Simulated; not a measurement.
# Ge₂H₃ (doublet): r2SCANh, wB97M-V over a scan of the distance Ge1–H3, cc-pVDZ, part 2 of 3

Gaussian basis; cc-pVDZ, all electrons in the functionals. Earlier steps stand in the parts before.

## (14) wB97M-V, 1.416 Å

The input, in.yaml:

```yaml
crystal:
  periodic: [false, false, false]
  atoms:
    - {symbol: Ge, position_ang: [0.000000, 0.013884, 1.181800]}
    - {symbol: Ge, position_ang: [0.000000, -0.033639, -1.222801]}
    - {symbol: H, position_ang: [0.000000, 1.117057, 2.069530]}
    - {symbol: H, position_ang: [0.000000, -1.254542, 2.069176]}
    - {symbol: H, position_ang: [0.000000, 1.561223, -1.183900]}
basis:
  gaussian: {orbitals: cc-pVDZ}
magnetization: {spin_polarized: true, initial_magnetization: 1}
hamiltonian: {xc: {name: wB97M-V}}
output: {orbitals: {seedname: orbitals}}
```

The run is started by

```bash
$ dft run in.yaml --threads 1 --pin off --events-out ev --progress --plain --max-ram 2393MiB
```

The log of the run, cut to the lines that bear on the results:

```text
Functional definition: wB97M-V
  name "wB97M-V"
  cite "Mardirossian & Head-Gordon, J. Chem. Phys. 144, 214110 (2016) doi:10.1063/1.4952647"
  cite "Becke, J. Chem. Phys. 107, 8554 (1997) doi:10.1063/1.475007"
  cite "Vydrov & Van Voorhis, J. Chem. Phys. 133, 244103 (2010) doi:10.1063/1.3521275"
  # Of w^i u^j: cxij and so on, Table III.
[...]
  gx(w, u) = 1 - cx + cx01*u + cx10*w
[...]
785 factors; integrals over basis functions are off by at most 1.2e-3 eV
220 factors; integrals over basis functions are off by at most 4.1e-6 eV
[...]
mean field -113075.14979036 eV, -4155.4351097065 hartree, gradient 6.7e-5 eV, S^2 0.752154; 1 other end points of the search recorded, 0 dependent functions left out
reference -113075.14982679 eV, -4155.4351110451 hartree; 34, 33 occupied and 35, 36 virtual orbitals, 785 factors
Total energy: -113075.14982679 eV, -4155.4351110451 hartree
```

It took 13 s on 1 thread of AMD EPYC 9R14, shared host; peak memory 0.36 GiB.

From the report: ⟨S²⟩ of the determinant 0.752 (pure doublet: 0.75).

## (15) wB97M-V, 1.548 Å

The input, in.yaml:

```yaml
crystal:
  periodic: [false, false, false]
  atoms:
    - {symbol: Ge, position_ang: [0.000000, 0.013184, 1.181237]}
    - {symbol: Ge, position_ang: [0.000000, -0.034339, -1.223364]}
    - {symbol: H, position_ang: [0.000000, 1.219299, 2.151804]}
    - {symbol: H, position_ang: [0.000000, -1.255242, 2.068613]}
    - {symbol: H, position_ang: [0.000000, 1.560523, -1.184463]}
basis:
  gaussian: {orbitals: cc-pVDZ}
magnetization: {spin_polarized: true, initial_magnetization: 1}
hamiltonian: {xc: {name: wB97M-V}}
output: {orbitals: {seedname: orbitals}}
```

Launched as before.

The log of the run, cut to the lines that bear on the results:

```text
Functional definition: wB97M-V
  name "wB97M-V"
  cite "Mardirossian & Head-Gordon, J. Chem. Phys. 144, 214110 (2016) doi:10.1063/1.4952647"
  cite "Becke, J. Chem. Phys. 107, 8554 (1997) doi:10.1063/1.475007"
  cite "Vydrov & Van Voorhis, J. Chem. Phys. 133, 244103 (2010) doi:10.1063/1.3521275"
  # Of w^i u^j: cxij and so on, Table III.
[...]
  gx(w, u) = 1 - cx + cx01*u + cx10*w
[...]
785 factors; integrals over basis functions are off by at most 1.2e-3 eV
220 factors; integrals over basis functions are off by at most 3.4e-6 eV
[...]
mean field -113075.31312941 eV, -4155.4411123056 hartree, gradient 7.7e-5 eV, S^2 0.752158; 1 other end points of the search recorded, 0 dependent functions left out
reference -113075.31316595 eV, -4155.4411136487 hartree; 34, 33 occupied and 35, 36 virtual orbitals, 785 factors
Total energy: -113075.31316595 eV, -4155.4411136487 hartree
```

Wall time 13 s (1 thread of AMD EPYC 9R14, shared host); peak memory 0.35 GiB.

From the report: ⟨S²⟩ of the determinant 0.752 (pure doublet: 0.75).

## (16) wB97M-V, 1.683 Å

The input, in.yaml:

```yaml
crystal:
  periodic: [false, false, false]
  atoms:
    - {symbol: Ge, position_ang: [0.000000, 0.012470, 1.180663]}
    - {symbol: Ge, position_ang: [0.000000, -0.035053, -1.223938]}
    - {symbol: H, position_ang: [0.000000, 1.323657, 2.235782]}
    - {symbol: H, position_ang: [0.000000, -1.255956, 2.068039]}
    - {symbol: H, position_ang: [0.000000, 1.559809, -1.185037]}
basis:
  gaussian: {orbitals: cc-pVDZ}
magnetization: {spin_polarized: true, initial_magnetization: 1}
hamiltonian: {xc: {name: wB97M-V}}
output: {forces: true, orbitals: {seedname: orbitals}}
```

Same command.

The log of the run:

```text
Functional definition: wB97M-V
  name "wB97M-V"
  cite "Mardirossian & Head-Gordon, J. Chem. Phys. 144, 214110 (2016) doi:10.1063/1.4952647"
  cite "Becke, J. Chem. Phys. 107, 8554 (1997) doi:10.1063/1.475007"
  cite "Vydrov & Van Voorhis, J. Chem. Phys. 133, 244103 (2010) doi:10.1063/1.3521275"
  # Of w^i u^j: cxij and so on, Table III.
  parameter omega = 0.3/bohr
  parameter cx = 0.15
  parameter cx01 = 1.007
  parameter cx10 = 0.259
  parameter css00 = 0.443
  parameter css04 = -1.437
  parameter css10 = -4.535
  parameter css20 = -3.390
  parameter css43 = 4.278
  parameter cos00 = 1.000
  parameter cos10 = 1.358
  parameter cos20 = 2.924
  parameter cos21 = -8.812
  parameter cos60 = -1.390
  parameter cos61 = 9.142
  parameter b = 6.0
  parameter c = 0.01
  gx(w, u) = 1 - cx + cx01*u + cx10*w
  gss(w, u) = css00 + css04*u^4 + css10*w + css20*w^2 + css43*w^4*u^3
  gos(w, u) = cos00 + cos10*w + (cos20 + cos21*u)*w^2 + (cos60 + cos61*u)*w^6
  exchange = spin_sum(e_x_unif_sr(omega)*gx(b97_w, b97_u_x)) + cx*exact_x_sr(omega) + exact_x_lr(omega)
  correlation = spin_sum(e_c_pw_mod_same_spin*gss(b97_w, b97_u_same))
      + integral(e_c_pw_mod_opposite_spin*gos(b97_w_opposite, b97_u_opposite)) + vv10(b, c)
786 factors; integrals over basis functions are off by at most 1.2e-3 eV
220 factors; integrals over basis functions are off by at most 3.3e-6 eV
mean field evaluation 1: about -113074.8667 eV, gradient 5.7e0 eV
mean field evaluation 2: about -113075.1210 eV, gradient 2.3e0 eV
mean field evaluation 4: about -113075.1590 eV, gradient 6.4e-1 eV
mean field evaluation 8: about -113075.1826 eV, gradient 9.5e-2 eV
mean field evaluation 16: about -113075.1833 eV, gradient 7.6e-4 eV
mean field -113075.18327307 eV, -4155.4363401734 hartree, gradient 7.4e-5 eV, S^2 0.752178; 1 other end points of the search recorded, 0 dependent functions left out
the calculation of the forces begins
reference -113075.18330970 eV, -4155.4363415193 hartree; 34, 33 occupied and 35, 36 virtual orbitals, 786 factors
Total energy: -113075.18330970 eV, -4155.4363415193 hartree
Atom 0 at     0.000000     0.012470     1.180663 Å, force     0.000000     1.232888     0.959792 eV/Å
Atom 1 at     0.000000    -0.035053    -1.223938 Å, force    -0.000000     0.090739     0.110628 eV/Å
Atom 2 at     0.000000     1.323657     2.235782 Å, force    -0.000000    -1.327302    -1.063320 eV/Å
Atom 3 at     0.000000    -1.255956     2.068039 Å, force     0.000000     0.050911     0.018212 eV/Å
Atom 4 at     0.000000     1.559809    -1.185037 Å, force    -0.000000    -0.047237    -0.025312 eV/Å
Dipole moment:     0.000000    -0.032716     0.068517 e Å
```

It took 13 s on 1 thread of AMD EPYC 9R14, shared host; peak memory 0.35 GiB.

From the report: ⟨S²⟩ of the determinant 0.752 (pure doublet: 0.75).

From 1.548 Å: +0.130 eV.

## (17) wB97M-V, 1.897 Å

The input, in.yaml:

```yaml
crystal:
  periodic: [false, false, false]
  atoms:
    - {symbol: Ge, position_ang: [0.000000, 0.011337, 1.179751]}
    - {symbol: Ge, position_ang: [0.000000, -0.036186, -1.224850]}
    - {symbol: H, position_ang: [0.000000, 1.489247, 2.369033]}
    - {symbol: H, position_ang: [0.000000, -1.257089, 2.067127]}
    - {symbol: H, position_ang: [0.000000, 1.558676, -1.185949]}
basis:
  gaussian: {orbitals: cc-pVDZ}
magnetization: {spin_polarized: true, initial_magnetization: 1}
hamiltonian: {xc: {name: wB97M-V}}
output: {orbitals: {seedname: orbitals}}
```

The command is unchanged.

The log of the run, cut to the lines that bear on the results:

```text
Functional definition: wB97M-V
  name "wB97M-V"
  cite "Mardirossian & Head-Gordon, J. Chem. Phys. 144, 214110 (2016) doi:10.1063/1.4952647"
  cite "Becke, J. Chem. Phys. 107, 8554 (1997) doi:10.1063/1.475007"
  cite "Vydrov & Van Voorhis, J. Chem. Phys. 133, 244103 (2010) doi:10.1063/1.3521275"
  # Of w^i u^j: cxij and so on, Table III.
[...]
  gx(w, u) = 1 - cx + cx01*u + cx10*w
[...]
786 factors; integrals over basis functions are off by at most 1.2e-3 eV
221 factors; integrals over basis functions are off by at most 5.6e-6 eV
[...]
mean field -113074.67448999 eV, -4155.4176427400 hartree, gradient 7.7e-5 eV, S^2 0.752304; 1 other end points of the search recorded, 0 dependent functions left out
reference -113074.67452676 eV, -4155.4176440911 hartree; 34, 33 occupied and 35, 36 virtual orbitals, 786 factors
Total energy: -113074.67452676 eV, -4155.4176440911 hartree
```

Wall time 13 s (1 thread of AMD EPYC 9R14, shared host); peak memory 0.35 GiB.

From the report: ⟨S²⟩ of the determinant 0.752 (pure doublet: 0.75).

From 1.548 Å: +0.639 eV.

## (18) wB97M-V, 2.141 Å

The input, in.yaml:

```yaml
crystal:
  periodic: [false, false, false]
  atoms:
    - {symbol: Ge, position_ang: [0.000000, 0.010045, 1.178711]}
    - {symbol: Ge, position_ang: [0.000000, -0.037478, -1.225890]}
    - {symbol: H, position_ang: [0.000000, 1.678050, 2.520963]}
    - {symbol: H, position_ang: [0.000000, -1.258381, 2.066087]}
    - {symbol: H, position_ang: [0.000000, 1.557384, -1.186989]}
basis:
  gaussian: {orbitals: cc-pVDZ}
magnetization: {spin_polarized: true, initial_magnetization: 1}
hamiltonian: {xc: {name: wB97M-V}}
output: {orbitals: {seedname: orbitals}}
```

Launched as before.

The log of the run, cut to the lines that bear on the results:

```text
Functional definition: wB97M-V
  name "wB97M-V"
  cite "Mardirossian & Head-Gordon, J. Chem. Phys. 144, 214110 (2016) doi:10.1063/1.4952647"
  cite "Becke, J. Chem. Phys. 107, 8554 (1997) doi:10.1063/1.475007"
  cite "Vydrov & Van Voorhis, J. Chem. Phys. 133, 244103 (2010) doi:10.1063/1.3521275"
  # Of w^i u^j: cxij and so on, Table III.
[...]
  gx(w, u) = 1 - cx + cx01*u + cx10*w
[...]
785 factors; integrals over basis functions are off by at most 1.2e-3 eV
220 factors; integrals over basis functions are off by at most 7.3e-6 eV
[...]
mean field -113073.93852649 eV, -4155.3905965801 hartree, gradient 5.0e-5 eV, S^2 0.753250; 3 other end points of the search recorded, 0 dependent functions left out
reference -113073.93856352 eV, -4155.3905979412 hartree; 34, 33 occupied and 35, 36 virtual orbitals, 785 factors
Total energy: -113073.93856352 eV, -4155.3905979412 hartree
```

It took 15 s on 1 thread of AMD EPYC 9R14, shared host; peak memory 0.35 GiB.

From the report: ⟨S²⟩ of the determinant 0.753 (pure doublet: 0.75).

From 1.548 Å: +1.375 eV.

## (19) wB97M-V, 2.456 Å

The input, in.yaml:

```yaml
crystal:
  periodic: [false, false, false]
  atoms:
    - {symbol: Ge, position_ang: [0.000000, 0.008377, 1.177369]}
    - {symbol: Ge, position_ang: [0.000000, -0.039146, -1.227232]}
    - {symbol: H, position_ang: [0.000000, 1.921791, 2.717103]}
    - {symbol: H, position_ang: [0.000000, -1.260049, 2.064745]}
    - {symbol: H, position_ang: [0.000000, 1.555716, -1.188331]}
basis:
  gaussian: {orbitals: cc-pVDZ}
magnetization: {spin_polarized: true, initial_magnetization: 1}
hamiltonian: {xc: {name: wB97M-V}}
output: {forces: true, orbitals: {seedname: orbitals}}
```

Same command.

The log of the run:

```text
Functional definition: wB97M-V
  name "wB97M-V"
  cite "Mardirossian & Head-Gordon, J. Chem. Phys. 144, 214110 (2016) doi:10.1063/1.4952647"
  cite "Becke, J. Chem. Phys. 107, 8554 (1997) doi:10.1063/1.475007"
  cite "Vydrov & Van Voorhis, J. Chem. Phys. 133, 244103 (2010) doi:10.1063/1.3521275"
  # Of w^i u^j: cxij and so on, Table III.
  parameter omega = 0.3/bohr
  parameter cx = 0.15
  parameter cx01 = 1.007
  parameter cx10 = 0.259
  parameter css00 = 0.443
  parameter css04 = -1.437
  parameter css10 = -4.535
  parameter css20 = -3.390
  parameter css43 = 4.278
  parameter cos00 = 1.000
  parameter cos10 = 1.358
  parameter cos20 = 2.924
  parameter cos21 = -8.812
  parameter cos60 = -1.390
  parameter cos61 = 9.142
  parameter b = 6.0
  parameter c = 0.01
  gx(w, u) = 1 - cx + cx01*u + cx10*w
  gss(w, u) = css00 + css04*u^4 + css10*w + css20*w^2 + css43*w^4*u^3
  gos(w, u) = cos00 + cos10*w + (cos20 + cos21*u)*w^2 + (cos60 + cos61*u)*w^6
  exchange = spin_sum(e_x_unif_sr(omega)*gx(b97_w, b97_u_x)) + cx*exact_x_sr(omega) + exact_x_lr(omega)
  correlation = spin_sum(e_c_pw_mod_same_spin*gss(b97_w, b97_u_same))
      + integral(e_c_pw_mod_opposite_spin*gos(b97_w_opposite, b97_u_opposite)) + vv10(b, c)
785 factors; integrals over basis functions are off by at most 1.2e-3 eV
220 factors; integrals over basis functions are off by at most 1.0e-5 eV
mean field evaluation 1: about -113072.4184 eV, gradient 7.3e0 eV
mean field evaluation 2: about -113072.8089 eV, gradient 4.3e0 eV
mean field evaluation 4: about -113072.9744 eV, gradient 7.0e-1 eV
mean field evaluation 8: about -113073.0019 eV, gradient 1.5e-1 eV
mean field evaluation 16: about -113073.0140 eV, gradient 8.3e-2 eV
mean field evaluation 32: about -113072.9857 eV, gradient 7.2e-1 eV
mean field -113073.01788546 eV, -4155.3567636465 hartree, gradient 2.0e-6 eV, S^2 0.866018; 3 other end points of the search recorded, 0 dependent functions left out
the calculation of the forces begins
reference -113073.01792294 eV, -4155.3567650239 hartree; 34, 33 occupied and 35, 36 virtual orbitals, 785 factors
Total energy: -113073.01792294 eV, -4155.3567650239 hartree
Atom 0 at     0.000000     0.008377     1.177369 Å, force     0.000000     1.880490     1.304081 eV/Å
Atom 1 at     0.000000    -0.039146    -1.227232 Å, force    -0.000000     0.224768     0.158028 eV/Å
Atom 2 at     0.000000     1.921791     2.717103 Å, force     0.000000    -2.009239    -1.549522 eV/Å
Atom 3 at     0.000000    -1.260049     2.064745 Å, force    -0.000000     0.011523     0.189080 eV/Å
Atom 4 at     0.000000     1.555716    -1.188331 Å, force    -0.000000    -0.107543    -0.101666 eV/Å
Dipole moment:    -0.000000    -0.229871    -0.190584 e Å
```

Run time: 30 s. Hardware: 1 thread of AMD EPYC 9R14, shared host; peak memory 0.37 GiB.

From the report: ⟨S²⟩ of the determinant 0.866 (pure doublet: 0.75).

From 1.548 Å: +2.295 eV.

## (20) wB97M-V, 2.857 Å

The input, in.yaml:

```yaml
crystal:
  periodic: [false, false, false]
  atoms:
    - {symbol: Ge, position_ang: [0.000000, 0.006254, 1.175660]}
    - {symbol: Ge, position_ang: [0.000000, -0.041269, -1.228941]}
    - {symbol: H, position_ang: [0.000000, 2.232078, 2.966793]}
    - {symbol: H, position_ang: [0.000000, -1.262172, 2.063036]}
    - {symbol: H, position_ang: [0.000000, 1.553593, -1.190040]}
basis:
  gaussian: {orbitals: cc-pVDZ}
magnetization: {spin_polarized: true, initial_magnetization: 1}
hamiltonian: {xc: {name: wB97M-V}}
output: {orbitals: {seedname: orbitals}}
```

Launched as before.

The log of the run, cut to the lines that bear on the results:

```text
Functional definition: wB97M-V
  name "wB97M-V"
  cite "Mardirossian & Head-Gordon, J. Chem. Phys. 144, 214110 (2016) doi:10.1063/1.4952647"
  cite "Becke, J. Chem. Phys. 107, 8554 (1997) doi:10.1063/1.475007"
  cite "Vydrov & Van Voorhis, J. Chem. Phys. 133, 244103 (2010) doi:10.1063/1.3521275"
  # Of w^i u^j: cxij and so on, Table III.
[...]
  gx(w, u) = 1 - cx + cx01*u + cx10*w
[...]
786 factors; integrals over basis functions are off by at most 1.2e-3 eV
219 factors; integrals over basis functions are off by at most 1.9e-5 eV
[...]
mean field -113072.37834602 eV, -4155.3332610056 hartree, gradient 1.8e-5 eV, S^2 1.448408; 12 other end points of the search recorded, 0 dependent functions left out
reference -113072.37838422 eV, -4155.3332624092 hartree; 34, 33 occupied and 35, 36 virtual orbitals, 786 factors
Total energy: -113072.37838422 eV, -4155.3332624092 hartree
```

Wall time 71 s (1 thread of AMD EPYC 9R14, shared host); peak memory 0.38 GiB.

From the report: ⟨S²⟩ of the determinant 1.448 (pure doublet: 0.75). The determinant is far from a pure spin state, so its energy mixes those of several spin states (harmless only where they are near-degenerate, as at dissociation).

From 1.548 Å: +2.935 eV.

## (21) wB97M-V, 3.339 Å

The input, in.yaml:

```yaml
crystal:
  periodic: [false, false, false]
  atoms:
    - {symbol: Ge, position_ang: [0.000000, 0.003702, 1.173607]}
    - {symbol: Ge, position_ang: [0.000000, -0.043821, -1.230994]}
    - {symbol: H, position_ang: [0.000000, 2.605041, 3.266918]}
    - {symbol: H, position_ang: [0.000000, -1.264724, 2.060983]}
    - {symbol: H, position_ang: [0.000000, 1.551041, -1.192093]}
basis:
  gaussian: {orbitals: cc-pVDZ}
magnetization: {spin_polarized: true, initial_magnetization: 1}
hamiltonian: {xc: {name: wB97M-V}}
output: {forces: true, orbitals: {seedname: orbitals}}
```

Launched as before.

The log of the run:

```text
Functional definition: wB97M-V
  name "wB97M-V"
  cite "Mardirossian & Head-Gordon, J. Chem. Phys. 144, 214110 (2016) doi:10.1063/1.4952647"
  cite "Becke, J. Chem. Phys. 107, 8554 (1997) doi:10.1063/1.475007"
  cite "Vydrov & Van Voorhis, J. Chem. Phys. 133, 244103 (2010) doi:10.1063/1.3521275"
  # Of w^i u^j: cxij and so on, Table III.
  parameter omega = 0.3/bohr
  parameter cx = 0.15
  parameter cx01 = 1.007
  parameter cx10 = 0.259
  parameter css00 = 0.443
  parameter css04 = -1.437
  parameter css10 = -4.535
  parameter css20 = -3.390
  parameter css43 = 4.278
  parameter cos00 = 1.000
  parameter cos10 = 1.358
  parameter cos20 = 2.924
  parameter cos21 = -8.812
  parameter cos60 = -1.390
  parameter cos61 = 9.142
  parameter b = 6.0
  parameter c = 0.01
  gx(w, u) = 1 - cx + cx01*u + cx10*w
  gss(w, u) = css00 + css04*u^4 + css10*w + css20*w^2 + css43*w^4*u^3
  gos(w, u) = cos00 + cos10*w + (cos20 + cos21*u)*w^2 + (cos60 + cos61*u)*w^6
  exchange = spin_sum(e_x_unif_sr(omega)*gx(b97_w, b97_u_x)) + cx*exact_x_sr(omega) + exact_x_lr(omega)
  correlation = spin_sum(e_c_pw_mod_same_spin*gss(b97_w, b97_u_same))
      + integral(e_c_pw_mod_opposite_spin*gos(b97_w_opposite, b97_u_opposite)) + vv10(b, c)
786 factors; integrals over basis functions are off by at most 1.2e-3 eV
219 factors; integrals over basis functions are off by at most 4.2e-5 eV
mean field evaluation 1: about -113068.9209 eV, gradient 1.2e1 eV
mean field evaluation 2: about -113067.7596 eV, gradient 1.4e1 eV
mean field evaluation 4: about -113071.0374 eV, gradient 4.8e-1 eV
mean field evaluation 8: about -113071.0550 eV, gradient 2.9e-1 eV
mean field evaluation 16: about -113072.1394 eV, gradient 9.4e-2 eV
mean field evaluation 32: about -113071.5041 eV, gradient 1.5e-1 eV
mean field evaluation 64: about -113071.9489 eV, gradient 5.7e-1 eV
mean field evaluation 96: about -113071.4964 eV, gradient 6.5e-2 eV
mean field evaluation 128: about -113072.0061 eV, gradient 1.0e-3 eV
mean field evaluation 160: about -113071.0839 eV, gradient 4.1e0 eV
mean field -113072.13955699 eV, -4155.3244856704 hartree, gradient 1.8e-5 eV, S^2 1.677912; 12 other end points of the search recorded, 0 dependent functions left out
the calculation of the forces begins
reference -113072.13959607 eV, -4155.3244871066 hartree; 34, 33 occupied and 35, 36 virtual orbitals, 786 factors
Total energy: -113072.13959607 eV, -4155.3244871066 hartree
Atom 0 at     0.000000     0.003702     1.173607 Å, force    -0.000000     0.558652     0.070673 eV/Å
Atom 1 at     0.000000    -0.043821    -1.230994 Å, force     0.000000     0.097958     0.127563 eV/Å
Atom 2 at     0.000000     2.605041     3.266918 Å, force     0.000000    -0.191300    -0.143216 eV/Å
Atom 3 at     0.000000    -1.264724     2.060983 Å, force     0.000000    -0.367670     0.095010 eV/Å
Atom 4 at     0.000000     1.551041    -1.192093 Å, force    -0.000000    -0.097640    -0.150029 eV/Å
Dipole moment:    -0.000000    -0.054476    -0.001038 e Å
```

Wall time 1.8 min (1 thread of AMD EPYC 9R14, shared host); peak memory 0.41 GiB.

From the report: ⟨S²⟩ of the determinant 1.678 (pure doublet: 0.75). The determinant is far from a pure spin state, so its energy mixes those of several spin states (harmless only where they are near-degenerate, as at dissociation).

From 1.548 Å: +3.174 eV.

(Part 2 of 3 ends here.)
